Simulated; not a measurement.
# LiO: a jump into a vacancy on the Li sites, part 3 of 3

This session takes LiO and sets out to estimate the barrier for vacancy migration on the Li sites.

DFT PBE, scalar-relativistic, plane waves, PAW. The steps go on from the part before.

## 6. Half-way on the straight line, unrelaxed

input.yaml

```yaml
crystal:
  lattice:
    - [-4.7402817411, -2.7368029392, 0.0]
    - [4.7402817411, -2.7368029393, 0.0]
    - [0.0, 0.0, 7.6899139703]
  atoms:
    - { symbol: Li, position: [1.0, 0.322805706, 0.7576800244] }
    - { symbol: Li, position: [0.677194294, 0.677194294, 0.7576800244] }
    - { symbol: Li, position: [0.322805706, 0.3254722732, 0.2423199756] }
    - { symbol: Li, position: [0.9973334328, 0.6745277268, 0.2423199756] }
    - { symbol: Li, position: [0.6798608612, 1.0, 0.2423199756] }
    - { symbol: Li, position: [0.6563861127, 0.3230527793, -0.0075691168] }
    - { symbol: Li, position: [0.3333333333, 0.6769472207, -0.0075691168] }
    - { symbol: Li, position: [1.1664195933, 1.0, -0.1248890925] }
    - { symbol: Li, position: [0.6563861127, 0.3230527793, 0.5075691168] }
    - { symbol: Li, position: [0.3333333333, 0.6769472207, 0.5075691168] }
    - { symbol: Li, position: [1.010280554, 1.0, 0.5075691168] }
    - { symbol: O, position: [0.3428378844, 0.0, 0.1531852432] }
    - { symbol: O, position: [1.0, 0.3428378844, 0.1530095258] }
    - { symbol: O, position: [0.6571621156, 0.6571621156, 0.1530095258] }
    - { symbol: O, position: [0.3366214561, 0.0, 0.3499279291] }
    - { symbol: O, position: [1.0, 0.3366214561, 0.3501036465] }
    - { symbol: O, position: [0.6633785439, 0.6633785439, 0.3501036465] }
    - { symbol: O, position: [0.3428378844, 0.3478064041, 0.8457116458] }
    - { symbol: O, position: [0.9950314803, 0.6521935959, 0.8457116458] }
    - { symbol: O, position: [0.6621306353, 1.0, 0.8457116458] }
    - { symbol: O, position: [0.3366214561, 0.3415899758, 0.6511751819] }
    - { symbol: O, position: [0.9950314803, 0.6584100242, 0.6511751819] }
    - { symbol: O, position: [0.6683470636, 1.0, 0.6511751819] }
basis:
  ecutwfc: 420
kpoints:
  mp_grid: { grid: [6, 6, 4] }
hamiltonian:
  xc: pbe
scf:
  occupations: { method: gaussian, width: 0.05 }
output:
  forces: true
  stress: true
  eigenvalues: true
```

On the command line:

```
> dft run input.yaml --threads 4 --pin off --max-ram 9216MiB --backend cpu --events-out ev --progress --plain --runs-dir out
```

What it wrote (excerpt; [...] marks lines left out):

```text
Warning: RAYON_NUM_THREADS=4 ignored (pool sized by the plan → 4); use --threads N
[...]
Pseudopotentials: kind: paw
Pseudopotential: Li, paw, valence charge 3, recommended cutoff 420 eV (normal), Li.paw
Pseudopotential: O, paw, valence charge 6, recommended cutoff 420 eV (normal), O.paw
Functional definition: PBE
[...]
Crystal: 23 atoms, lattice volume = 199.526 Å³
[...]
  atom   5  Li    -0.06385899    -0.03686900    -0.07624190
  atom   6  Li    -0.13237467    -0.26845930     0.07062997
  atom   7  Li    -0.29867991     0.01958983     0.07062997
  atom   8  Li    -0.00301681    -0.00174176     0.53436458
[...]
--- Stress (GPa, compression-positive) ---
        2.027576      -2.345838      -0.319293
       -2.345838       4.736317      -0.184344
       -0.319292      -0.184343      -1.851079
  P = ⅓ Tr σ = 1.6376 GPa (16.376 kbar)
--- Band table (eV; the first three rows and the last of 47) ---
[...]
```

Wall time 14 s (4 threads of Arm Neoverse V2, shared host); peak memory 0.94 GiB.

## 7. A band between the two ends

The two relaxed ends go in as crystal.atoms and final_atoms; 5 inner images and the ends make 7 in all. The order of the saddle is not checked (order_check: false).

input.yaml

```yaml
crystal:
  lattice:
    - [-4.7402817411, -2.7368029392, 0.0]
    - [4.7402817411, -2.7368029393, 0.0]
    - [0.0, 0.0, 7.6899139703]
  atoms:
    - { symbol: Li, position: [1.0, 0.3333333333, 0.75] }
    - { symbol: Li, position: [0.6666666667, 0.6666666667, 0.75] }
    - { symbol: Li, position: [0.3333333333, 0.3386664677, 0.25] }
    - { symbol: Li, position: [0.9946668656, 0.6613335323, 0.25] }
    - { symbol: Li, position: [0.6719998011, 1.0, 0.25] }
    - { symbol: Li, position: [0.6461055587, 0.3127722254, -0.0151382337] }
    - { symbol: Li, position: [0.3333333333, 0.6872277746, -0.0151382337] }
    - { symbol: Li, position: [1.020561108, 1.0, -0.0151382337] }
    - { symbol: Li, position: [0.6461055587, 0.3127722254, 0.5151382337] }
    - { symbol: Li, position: [0.3333333333, 0.6872277746, 0.5151382337] }
    - { symbol: Li, position: [1.020561108, 1.0, 0.5151382337] }
    - { symbol: O, position: [0.3333333333, 0.0, 0.1510966823] }
    - { symbol: O, position: [1.0, 0.3333333333, 0.1507452475] }
    - { symbol: O, position: [0.6666666667, 0.6666666667, 0.1507452475] }
    - { symbol: O, position: [0.3333333333, 0.0, 0.3489033177] }
    - { symbol: O, position: [1.0, 0.3333333333, 0.3492547525] }
    - { symbol: O, position: [0.6666666667, 0.6666666667, 0.3492547525] }
    - { symbol: O, position: [0.3333333333, 0.3432703727, 0.8466970956] }
    - { symbol: O, position: [0.9900629606, 0.6567296273, 0.8466970956] }
    - { symbol: O, position: [0.6766037061, 1.0, 0.8466970956] }
    - { symbol: O, position: [0.3333333333, 0.3432703727, 0.6533029044] }
    - { symbol: O, position: [0.9900629606, 0.6567296273, 0.6533029044] }
    - { symbol: O, position: [0.6766037061, 1.0, 0.6533029044] }
basis:
  ecutwfc: 420
kpoints:
  mp_grid: { grid: [6, 6, 4] }
hamiltonian:
  xc: pbe
scf:
  occupations: { method: gaussian, width: 0.05 }
output:
  forces: true
neb:
  images: 5
  f_tol: 0.05
  max_iterations: 60
  order_check: false
  final_atoms:
    - { symbol: Li, position: [1.0, 0.3122780787, 0.7653600488] }
    - { symbol: Li, position: [0.6877219213, 0.6877219213, 0.7653600488] }
    - { symbol: Li, position: [0.3122780787, 0.3122780787, 0.2346399512] }
    - { symbol: Li, position: [1.0, 0.6877219213, 0.2346399512] }
    - { symbol: Li, position: [0.6877219213, 1.0, 0.2346399512] }
    - { symbol: Li, position: [0.6666666667, 0.3333333333, 0.0] }
    - { symbol: Li, position: [0.3333333333, 0.6666666667, 0.0] }
    - { symbol: Li, position: [1.3122780787, 1.0, -0.2346399512] }
    - { symbol: Li, position: [0.6666666667, 0.3333333333, 0.5] }
    - { symbol: Li, position: [0.3333333333, 0.6666666667, 0.5] }
    - { symbol: Li, position: [1.0, 1.0, 0.5] }
    - { symbol: O, position: [0.3523424355, 0.0, 0.155273804] }
    - { symbol: O, position: [1.0, 0.3523424355, 0.155273804] }
    - { symbol: O, position: [0.6476575645, 0.6476575645, 0.155273804] }
    - { symbol: O, position: [0.3399095788, 0.0, 0.3509525406] }
    - { symbol: O, position: [1.0, 0.3399095788, 0.3509525406] }
    - { symbol: O, position: [0.6600904212, 0.6600904212, 0.3509525406] }
    - { symbol: O, position: [0.3523424355, 0.3523424355, 0.844726196] }
    - { symbol: O, position: [1.0, 0.6476575645, 0.844726196] }
    - { symbol: O, position: [0.6476575645, 1.0, 0.844726196] }
    - { symbol: O, position: [0.3399095788, 0.3399095788, 0.6490474594] }
    - { symbol: O, position: [1.0, 0.6600904212, 0.6490474594] }
    - { symbol: O, position: [0.6600904212, 1.0, 0.6490474594] }
  climbing: false
```

On the command line:

```
> dft run input.yaml --threads 4 --pin off --max-ram 9216MiB --backend cpu --events-out ev --progress --plain --runs-dir out
```

What it wrote (excerpt; [...] marks lines left out):

```text
Warning: neb: disabling space-group detection — the band's intermediate images generally break the endpoint symmetry, so no spatial operation reduces the k-mesh or symmetrises the density, except that a semilocal band can use its path's symmetry ahead of convergence; time reversal is [...]
Warning: RAYON_NUM_THREADS=4 ignored (pool sized by the plan → 4); use --threads N
[...]
[... 4 set-up lines as earlier in the session ...]
[...]
k-points: 76 of 144 (time reversal used)
[...]
SCF iter   1: F=—  HF=-9061.795957 eV  |F-HF|=—  |Δ(HF+E_count)|=         —  Δρ=1.04e-2  dr2=4.61e-1  ethr=1.77e-3  ⟨swp⟩=5.4  Hψ=23532  notcnv=0  defer=484
[...]
NSCF: frozen V_eff on 76 k-points
NEB image 6
[...]
NSCF: frozen V_eff on 76 k-points
NEB end point (image 0): max|allowed force component| = 4.642e-3 eV/Å (the criterion of neb.relax_end_points is 1.000e-2)
NEB end point (image 6): max|allowed force component| = 1.339e-2 eV/Å (the criterion of neb.relax_end_points is 1.000e-2)
NEB image 1
[...]
NEB image 2
[...]
SCF iter   8: F=—  HF=-9061.290523 eV  |F-HF|=—  |Δ(HF+E_count)|=   2.25e-6  Δρ=2.35e-5  dr2=2.77e-6  ethr=1.43e-8  ⟨swp⟩=2.3  Hψ=5645  notcnv=0  defer=825
```

## 8. The output, continued: band between the two ends

Output, continued (excerpt; [...] marks lines left out):

```text
SCF iter   9: F=—  HF=-9061.290523 eV  |F-HF|=—  |Δ(HF+E_count)|=   2.78e-7  Δρ=7.03e-6  dr2=2.17e-7  ethr=2.64e-9  ⟨swp⟩=2.7  Hψ=6310  notcnv=0  defer=825
[...]
NEB image 3
[...]
NEB image 4
[...]
NEB image 5
[...]
SCF iter  12: F=-9061.522726 eV  HF=-9061.522726 eV  |F-HF|=2.38e-8  |Δ(HF+E_count)|=   1.33e-8  Δρ=3.35e-6  dr2=2.68e-8  ethr=9.52e-11  ⟨swp⟩=3.0  Hψ=12361  notcnv=0
[...]
    - { symbol: O, position: [0.9674224772379679, 0.6434700092379564, 0.8367088418704487] }
    - { symbol: O, position: [0.6153425604734192, 0.9999999861265955, 0.8425522430726132] }
    - { symbol: O, position: [0.3177248176975035, 0.3486702015319219, 0.6438778386597469] }
    - { symbol: O, position: [0.96905448997949, 0.6513296432664519, 0.6438777522524874] }
    - { symbol: O, position: [0.6427149690879972, 0.9999999713767161, 0.6511327655000783] }
```

Wall time 29 min (4 threads of Arm Neoverse V2, shared host); peak memory 4.3 GiB.

## 9. The path

By iteration (highest image above the first end):

| iteration | largest band force (eV/Å) | highest image (eV) |
| --- | --- | --- |
| 1 | 1.472 | 0.748 |
| 2 | 0.867 | 0.597 |
| 3 | 0.218 | 0.463 |
| 4 | 0.209 | 0.433 |
| 5 | 0.306 | 0.371 |
| 6 | 0.127 | 0.352 |
| 7 | 0.064 | 0.345 |
| 8 | 0.046 | 0.343 |

The final band; the path length counts the moves of all atoms, and energies start from image 0:

| image | path (Å) | energy (eV) | atom 8: x, y, z (Å) |
| --- | --- | --- | --- |
| 0 | 0.000 | 0.000 | -0.10, -5.53, -0.12 |
| 1 | 0.479 | 0.093 | -0.38, -5.69, -0.28 |
| 2 | 0.959 | 0.278 | -0.71, -5.88, -0.45 |
| 3 | 1.438 | 0.343 | -1.04, -6.07, -0.69 |
| 4 | 1.918 | 0.281 | -1.22, -6.18, -1.10 |
| 5 | 2.397 | 0.104 | -1.33, -6.24, -1.52 |
| 6 | 2.877 | 0.023 | -1.48, -6.33, -1.80 |

The highest image, positions (Å) and true forces (eV/Å):

```xyz
23
Lattice="-4.740 -2.737 0.000 4.740 -2.737 0.000 0.000 0.000 7.690" Properties=species:S:1:pos:R:3:forces:R:3 pbc="T T T" image=3
Li   -3.103   -3.541    5.777    0.004    0.009   -0.002
Li    0.122   -3.654    5.777    0.009   -0.001   -0.002
Li   -0.036   -1.789    1.895   -0.011    0.001   -0.001
Li   -1.567   -4.610    1.895   -0.005   -0.010   -0.001
Li    1.422   -4.653    1.834    0.000    0.000    0.001
Li   -1.688   -2.868    0.042    0.000   -0.003    0.006
Li    1.413   -2.764    0.042   -0.002    0.002    0.006
Li   -1.036   -6.072   -0.685   -0.039   -0.023   -0.037
Li   -1.538   -2.639    3.896   -0.002   -0.002    0.002
Li    1.685   -2.749    3.896   -0.003   -0.001    0.002
Li   -0.081   -5.520    3.928   -0.001    0.000   -0.016
O    -1.745   -1.007    1.120   -0.005   -0.003   -0.045
O    -3.165   -3.742    1.169    0.008   -0.002   -0.008
O    -0.083   -3.607    1.169    0.002    0.008   -0.008
O    -1.615   -0.932    2.631    0.000    0.000    0.018
O    -3.159   -3.690    2.686    0.017   -0.010    0.007
O    -0.035   -3.628    2.686    0.000    0.020    0.007
O     0.154   -1.862    6.434    0.005   -0.004    0.033
O    -1.536   -4.409    6.434   -0.001    0.007    0.033
O     1.823   -4.421    6.479   -0.005   -0.003   -0.009
O     0.147   -1.824    4.951    0.015    0.009   -0.009
O    -1.506   -4.435    4.951    0.015    0.009   -0.009
O     1.694   -4.496    5.007   -0.003   -0.002    0.031
```

## 10. What came out

What follows sums up all 3 parts.

| quantity | value |
| --- | --- |
| half-way point above the relaxed vacancy | 0.00 eV (the atom slid off) |
| straight-line midpoint, unrelaxed | 0.75 eV |
| highest image above the first end | 0.343 eV |
| above the second end | 0.320 eV |
| second end above the first | 0.023 eV |
| iterations | 8 |

What this shows: Symmetry does not hold the atom half-way: it slid along the path while relaxing, so that start gives no barrier. The barrier reads 0.34 eV, 13 times kT at 300 K; it still moved by 0.002 eV in the last iteration, at the loose tolerance of 0.05 eV/Å. No image climbed, so the top can lie between images and the barrier can read too low. That the top is a first-order saddle was not checked. A cell of 23 atoms lets the vacancy feel its images, so the value is not converged with size. With holes in the anion's p shell and no spin polarisation, a magnetic state may well lie lower, so these values are doubtful.
